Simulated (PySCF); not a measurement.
# Changing the system itself: ZnSi⁻

How does ZnSi⁻ answer to another spin, charge, distance or environment?

The runs use PySCF 2.14.0; method and basis as typed in the scripts.

8 further runs of the same task are left out: 8 that didn't finish.

### Step 1. The starting structure

ZnSi⁻: 2 atoms, charge -1, spin multiplicity 2.

Bond lengths: Zn1–Si2 2.405 Å.

### Step 2. The run that the others are compared with

The input, input.py:

```python
from pyscf import gto, dft

mol = gto.M(
    atom='Zn 0 0 0; Si 0 0 2.405',
    basis='def2-svpd',
    charge=-1,
    spin=1,
    verbose=4,
)
mf = dft.UKS(mol, xc='m06l')
mf.kernel()
mf.analyze()
print('orbital energies (hartree):', [e[max(0, n-3):n+3].round(4) for e, n in zip(mf.mo_energy, mol.nelec)])
```

On the command line:

```console
$ OMP_NUM_THREADS=1 python input.py
```

The log of this run is left out.

In short: E(SCF) = -2068.404571 Eh, 13 cycles, ⟨S²⟩ = 1.761.

⟨S²⟩ = 1.76 against 0.75 for a pure state: the determinant is spin-contaminated. The bond length is a typed value, not an optimised one. The dipole of an ion depends on the origin.

### Step 3. Quartet

Edit 1 changes spin (2S): 1 → 3.

input.py, as its differences from that of step 2:

```diff
@@ -6,3 +6,3 @@
     charge=-1,
-    spin=1,
+    spin=3,
     verbose=4,
```

On the command line:

```console
$ OMP_NUM_THREADS=1 python input.py
```

The program printed:

```text
PySCF version 2.14.0

[INPUT] verbose = 4
[INPUT] num. atoms = 2
[INPUT] num. electrons = 45
[INPUT] charge = -1
[INPUT] spin (= nelec alpha-beta = 2S) = 3
[INPUT] symmetry False subgroup None
[INPUT] Mole.unit = angstrom
[INPUT] Symbol           X                Y                Z      unit          X                Y                Z       unit  Magmom
[INPUT]  1 Zn     0.000000000000   0.000000000000   0.000000000000 AA    0.000000000000   0.000000000000   0.000000000000 Bohr   0.0
[INPUT]  2 Si     0.000000000000   0.000000000000   2.405000000000 AA    0.000000000000   0.000000000000   4.544791329579 Bohr   0.0

nuclear repulsion = 92.413483819709
number of shells = 22
number of NR pGTOs = 118
number of NR cGTOs = 58
basis = def2-svpd
ecp = {}

******** <class 'pyscf.dft.uks.UKS'> ********
method = UKS
initial guess = minao
damping factor = 0
level_shift factor = 0
DIIS = <class 'pyscf.scf.diis.CDIIS'>
diis_start_cycle = 1
diis_space = 8
diis_damp = 0
SCF conv_tol = 1e-09
SCF conv_tol_grad = None
SCF max_cycles = 50
direct_scf = True
direct_scf_tol = 1e-13
number electrons alpha = 24  beta = 21
XC library pyscf.dft.libxc version 7.0.0
    S. Lehtola, C. Steigemann, M. J.T. Oliveira, and M. A.L. Marques.,  SoftwareX 7, 1–5 (2018)
XC functionals = m06l
    Y. Zhao and D. G. Truhlar.,  J. Chem. Phys. 125, 194101 (2006)
    Y. Zhao and D. G. Truhlar.,  J. Chem. Phys. 125, 194101 (2006)
    Y. Zhao and D. G. Truhlar.,  Theor. Chem. Acc. 120, 215 (2008)
radial grids:
    Treutler-Ahlrichs [JCP 102, 346 (1995); DOI:10.1063/1.469408] (M4) radial grids

becke partition: Becke, JCP 88, 2547 (1988); DOI:10.1063/1.454033
pruning grids: <function nwchem_prune>
grids dens level: 3
symmetrized grids: False
atomic radii adjust function: <function treutler_atomic_radii_adjust>
small_rho_cutoff = 0
Set gradient conv threshold to 3.16228e-05
tot grids = 39824
init E= -2068.00346357905
[... the frontier-level lines of each cycle are left out ...]

cycle= 1 E= -2068.38098986722  delta_E= -0.378  |g|= 0.199  |ddm|= 1.29
cycle= 2 E= -2068.29593515981  delta_E= 0.0851  |g|= 0.385  |ddm|= 1.53
cycle= 3 E= -2068.41382386346  delta_E= -0.118  |g|= 0.0497  |ddm|= 0.949
cycle= 4 E= -2068.41659634982  delta_E= -0.00277  |g|= 0.0289  |ddm|= 0.263
cycle= 5 E= -2068.41790461455  delta_E= -0.00131  |g|= 0.00482  |ddm|= 0.0879
cycle= 6 E= -2068.41791046939  delta_E= -5.85e-06  |g|= 0.00356  |ddm|= 0.0206
cycle= 7 E= -2068.4179184203  delta_E= -7.95e-06  |g|= 0.000563  |ddm|= 0.00918
cycle= 8 E= -2068.41791881191  delta_E= -3.92e-07  |g|= 0.000116  |ddm|= 0.00243
cycle= 9 E= -2068.41791882487  delta_E= -1.3e-08  |g|= 2.93e-05  |ddm|= 0.0007
cycle= 10 E= -2068.4179188264  delta_E= -1.53e-09  |g|= 7.28e-06  |ddm|= 0.000253
cycle= 11 E= -2068.41791882649  delta_E= -9.28e-11  |g|= 9.43e-07  |ddm|= 7.2e-05
Extra cycle  E= -2068.41791882649  delta_E=    0  |g|= 9.93e-07  |ddm|= 1.05e-05
converged SCF energy = -2068.41791882649  <S^2> = 3.7583986  2S+1 = 4.0041971
**** SCF Summaries ****
Total Energy =                       -2068.417918826491587
Nuclear Repulsion Energy =              92.413483819708972
One-electron Energy =                -3076.612583493513739
Two-electron Energy =                  915.781180847313180
Two-electron Coulomb Energy =         1007.885815707294228
DFT Exchange-Correlation Energy =      -92.104634859981047
**** MO energy ****
                             alpha | beta                alpha | beta
MO #1   energy= -346.450166538602  | -346.449785309061  occ= 1 | 1
MO #2   energy= -65.600611511051   | -65.5936403517804  occ= 1 | 1
MO #3   energy= -41.9181489396951  | -41.9176707773164  occ= 1 | 1
MO #4   energy= -36.8190099105673  | -36.8180243867094  occ= 1 | 1
MO #5   energy= -36.8184520487038  | -36.8179992497791  occ= 1 | 1
MO #6   energy= -36.8184520487038  | -36.817999249779   occ= 1 | 1
MO #7   energy= -5.03531320642856  | -5.03045701896191  occ= 1 | 1
MO #8   energy= -4.6059746695862   | -4.6047603501027   occ= 1 | 1
MO #9   energy= -3.34812030382321  | -3.33990163409488  occ= 1 | 1
MO #10  energy= -3.34812030382321  | -3.33990163409486  occ= 1 | 1
MO #11  energy= -3.34629756389537  | -3.339241061321    occ= 1 | 1
MO #12  energy= -2.9546092136076   | -2.95304148964645  occ= 1 | 1
MO #13  energy= -2.95410690492976  | -2.95304148964644  occ= 1 | 1
MO #14  energy= -2.95410690492975  | -2.95286742821312  occ= 1 | 1
MO #15  energy= -0.248890167945142 | -0.214478326259165 occ= 1 | 1
MO #16  energy= -0.206551178764182 | -0.203695540198086 occ= 1 | 1
MO #17  energy= -0.206551178764173 | -0.203695540198073 occ= 1 | 1
MO #18  energy= -0.203529633518109 | -0.202249339638613 occ= 1 | 1
MO #19  energy= -0.203527966992085 | -0.202247467958703 occ= 1 | 1
MO #20  energy= -0.196755794572369 | -0.1561389759874   occ= 1 | 1
MO #21  energy= -0.0556219880272399 | -0.0245918777297982 occ= 1 | 1
MO #22  energy= 0.0159186745551123 | 0.07203435006389   occ= 1 | 0
MO #23  energy= 0.0159186745551185 | 0.0720343500638952 occ= 1 | 0
MO #24  energy= 0.0464437517742002 | 0.0807471947690459 occ= 1 | 0
MO #25  energy= 0.139806239068322  | 0.156583203824217  occ= 0 | 0
MO #26  energy= 0.139806239068329  | 0.156583203824228  occ= 0 | 0
MO #27  energy= 0.184276848950723  | 0.164651874519389  occ= 0 | 0
MO #28  energy= 0.210503970959271  | 0.21511514092946   occ= 0 | 0
MO #29  energy= 0.240345990428998  | 0.241568268600717  occ= 0 | 0
MO #30  energy= 0.256650008300927  | 0.250400855785173  occ= 0 | 0
MO #31  energy= 0.256650008300936  | 0.250402099050503  occ= 0 | 0
MO #32  energy= 0.26136111462996   | 0.270334384570932  occ= 0 | 0
MO #33  energy= 0.261362734796905  | 0.270334384570954  occ= 0 | 0
MO #34  energy= 0.311389343130615  | 0.318423374475351  occ= 0 | 0
MO #35  energy= 0.383192102128033  | 0.372505923682253  occ= 0 | 0
MO #36  energy= 0.383192102128049  | 0.372505923682298  occ= 0 | 0
MO #37  energy= 0.465341500666272  | 0.491314163457424  occ= 0 | 0
MO #38  energy= 0.571924450530378  | 0.584952355659822  occ= 0 | 0
MO #39  energy= 0.632886994723885  | 0.661748960858048  occ= 0 | 0
MO #40  energy= 0.632886994723893  | 0.661748960858105  occ= 0 | 0
MO #41  energy= 0.740298700921911  | 0.774112036378945  occ= 0 | 0
MO #42  energy= 0.747080263837532  | 0.825006787070482  occ= 0 | 0
MO #43  energy= 0.747173701930191  | 0.825006787070502  occ= 0 | 0
MO #44  energy= 0.751425311878172  | 0.843333326154094  occ= 0 | 0
MO #45  energy= 0.751425311878183  | 0.843350099513403  occ= 0 | 0
MO #46  energy= 0.860029047975495  | 0.910407155619407  occ= 0 | 0
MO #47  energy= 1.51765394363648   | 1.52126850318987   occ= 0 | 0
MO #48  energy= 1.51765769964044   | 1.52127094434695   occ= 0 | 0
MO #49  energy= 1.57019358658661   | 1.58040743467015   occ= 0 | 0
MO #50  energy= 1.57019358658663   | 1.58040743467018   occ= 0 | 0
MO #51  energy= 1.74861744038343   | 1.76182938458309   occ= 0 | 0
MO #52  energy= 6.7327501846359    | 6.7334642110322    occ= 0 | 0
MO #53  energy= 6.73276985780051   | 6.73346421103221   occ= 0 | 0
MO #54  energy= 6.73279764200368   | 6.73362520229449   occ= 0 | 0
MO #55  energy= 6.7327976420037    | 6.73364500639929   occ= 0 | 0
MO #56  energy= 6.73293907093272   | 6.73383691637334   occ= 0 | 0
MO #57  energy= 6.73293907093274   | 6.73383691637335   occ= 0 | 0
MO #58  energy= 6.73444401081478   | 6.73552935985562   occ= 0 | 0

To work with the spin densities directly, `use mulliken_meta_spin()` only printing them here.

 ** Mulliken spin pop alpha/beta on meta-lowdin orthogonal AOs **
 ** Mulliken Spin Density (per AO)  **
spin_pop of  0 Zn 1s        0.00000
spin_pop of  0 Zn 2s       -0.00000
spin_pop of  0 Zn 3s       -0.00000
spin_pop of  0 Zn 4s        0.16410
spin_pop of  0 Zn 5s        0.02894
spin_pop of  0 Zn 2px       0.00000
spin_pop of  0 Zn 2py       0.00000
spin_pop of  0 Zn 2pz       0.00000
spin_pop of  0 Zn 3px       0.00000
spin_pop of  0 Zn 3py       0.00000
spin_pop of  0 Zn 3pz       0.00000
spin_pop of  0 Zn 4px       0.05397
spin_pop of  0 Zn 4py       0.05397
spin_pop of  0 Zn 4pz       0.11909
spin_pop of  0 Zn 5px       0.00022
spin_pop of  0 Zn 5py       0.00022
spin_pop of  0 Zn 5pz       0.00277
spin_pop of  0 Zn 3dxy      0.00001
spin_pop of  0 Zn 3dyz      0.00296
spin_pop of  0 Zn 3dz^2     0.00476
spin_pop of  0 Zn 3dxz      0.00296
spin_pop of  0 Zn 3dx2-y2    0.00001
spin_pop of  0 Zn 4dxy     -0.00000
spin_pop of  0 Zn 4dyz      0.00007
spin_pop of  0 Zn 4dz^2     0.00088
spin_pop of  0 Zn 4dxz      0.00007
spin_pop of  0 Zn 4dx2-y2   -0.00000
spin_pop of  0 Zn 4f-3     -0.00000
spin_pop of  0 Zn 4f-2     -0.00000
spin_pop of  0 Zn 4f-1      0.00000
spin_pop of  0 Zn 4f+0      0.00000
spin_pop of  0 Zn 4f+1      0.00000
spin_pop of  0 Zn 4f+2     -0.00000
spin_pop of  0 Zn 4f+3     -0.00000
spin_pop of  1 Si 1s       -0.00000
spin_pop of  1 Si 2s        0.00001
spin_pop of  1 Si 3s        0.01791
spin_pop of  1 Si 4s       -0.01116
spin_pop of  1 Si 5s        0.00863
spin_pop of  1 Si 2px       0.00004
spin_pop of  1 Si 2py       0.00004
spin_pop of  1 Si 2pz       0.00003
spin_pop of  1 Si 3px       0.92608
spin_pop of  1 Si 3py       0.92608
spin_pop of  1 Si 3pz       0.64054
spin_pop of  1 Si 4px       0.00930
spin_pop of  1 Si 4py       0.00930
spin_pop of  1 Si 4pz       0.01962
spin_pop of  1 Si 3dxy      0.00002
spin_pop of  1 Si 3dyz      0.00478
spin_pop of  1 Si 3dz^2     0.00430
spin_pop of  1 Si 3dxz      0.00478
spin_pop of  1 Si 3dx2-y2    0.00002
spin_pop of  1 Si 4dxy     -0.00004
spin_pop of  1 Si 4dyz      0.00259
spin_pop of  1 Si 4dz^2    -0.00042
spin_pop of  1 Si 4dxz      0.00259
spin_pop of  1 Si 4dx2-y2   -0.00004
 ** Mulliken Spin Density (per atom)  **
spin density of  0 Zn =      0.43501
spin density of  1 Si =      2.56499
 ** Mulliken pop alpha/beta on meta-lowdin orthogonal AOs **
 ** Mulliken pop       alpha | beta **
pop of  0 Zn 1s        1.00000 | 1.00000
pop of  0 Zn 2s        0.99999 | 0.99999
pop of  0 Zn 3s        0.99998 | 0.99998
pop of  0 Zn 4s        0.92380 | 0.75970
pop of  0 Zn 5s        0.03281 | 0.00387
pop of  0 Zn 2px       1.00000 | 1.00000
pop of  0 Zn 2py       1.00000 | 1.00000
pop of  0 Zn 2pz       1.00000 | 1.00000
pop of  0 Zn 3px       1.00000 | 1.00000
pop of  0 Zn 3py       1.00000 | 1.00000
pop of  0 Zn 3pz       1.00000 | 0.99999
pop of  0 Zn 4px       0.05419 | 0.00022
pop of  0 Zn 4py       0.05419 | 0.00022
pop of  0 Zn 4pz       0.12968 | 0.01059
pop of  0 Zn 5px       0.00041 | 0.00019
pop of  0 Zn 5py       0.00041 | 0.00019
pop of  0 Zn 5pz       0.00713 | 0.00436
pop of  0 Zn 3dxy      0.99949 | 0.99948
pop of  0 Zn 3dyz      0.99685 | 0.99388
pop of  0 Zn 3dz^2     0.99262 | 0.98786
pop of  0 Zn 3dxz      0.99685 | 0.99388
pop of  0 Zn 3dx2-y2    0.99949 | 0.99948
pop of  0 Zn 4dxy      0.00000 | 0.00000
pop of  0 Zn 4dyz      0.00007 | 0.00000
pop of  0 Zn 4dz^2     0.00092 | 0.00003
pop of  0 Zn 4dxz      0.00007 | 0.00000
pop of  0 Zn 4dx2-y2    0.00000 | 0.00000
pop of  0 Zn 4f-3      0.00000 | 0.00000
pop of  0 Zn 4f-2      0.00000 | 0.00000
pop of  0 Zn 4f-1      0.00000 | 0.00000
pop of  0 Zn 4f+0      0.00000 | 0.00000
pop of  0 Zn 4f+1      0.00000 | 0.00000
pop of  0 Zn 4f+2      0.00000 | 0.00000
pop of  0 Zn 4f+3      0.00000 | 0.00000
pop of  1 Si 1s        1.00000 | 1.00000
pop of  1 Si 2s        0.99997 | 0.99996
pop of  1 Si 3s        0.98432 | 0.96641
pop of  1 Si 4s        0.00652 | 0.01767
pop of  1 Si 5s        0.00877 | 0.00015
pop of  1 Si 2px       0.99997 | 0.99993
pop of  1 Si 2py       0.99997 | 0.99993
pop of  1 Si 2pz       0.99996 | 0.99993
pop of  1 Si 3px       0.93006 | 0.00398
pop of  1 Si 3py       0.93006 | 0.00398
pop of  1 Si 3pz       0.88747 | 0.24693
pop of  1 Si 4px       0.00943 | 0.00013
pop of  1 Si 4py       0.00943 | 0.00013
pop of  1 Si 4pz       0.02008 | 0.00046
pop of  1 Si 3dxy      0.00026 | 0.00023
pop of  1 Si 3dyz      0.00619 | 0.00141
pop of  1 Si 3dz^2     0.00589 | 0.00159
pop of  1 Si 3dxz      0.00619 | 0.00141
pop of  1 Si 3dx2-y2    0.00026 | 0.00023
pop of  1 Si 4dxy      0.00025 | 0.00028
pop of  1 Si 4dyz      0.00284 | 0.00026
pop of  1 Si 4dz^2     0.00009 | 0.00052
pop of  1 Si 4dxz      0.00284 | 0.00026
pop of  1 Si 4dx2-y2    0.00025 | 0.00028
In total            24.00000 | 21.00000
 ** Mulliken atomic charges   ( Nelec_alpha | Nelec_beta ) **
charge of  0Zn =      0.05712  (    15.18894     14.75393 )
charge of  1Si =     -1.05712  (     8.81106      6.24607 )

WARN: System has nonzero charge -1; the dipole moment is origin-dependent.
Location of origin: [0. 0. 0.]

Dipole moment(X, Y, Z, Debye):  0.00000, -0.00000, -5.53397
orbital energies (hartree): [array([0.0159, 0.0159, 0.0464, 0.1398, 0.1398, 0.1843]), array([-0.2022, -0.1561, -0.0246,  0.072 ,  0.072 ,  0.0807])]
```

Wall time 9.8 s (1 thread of Arm Neoverse N1, shared host).

Outcome: E(SCF) = -2068.417919 Eh (-0.3632 eV from the base), 11 cycles, ⟨S²⟩ = 3.758.

(Part 1 of 2 ends here.)
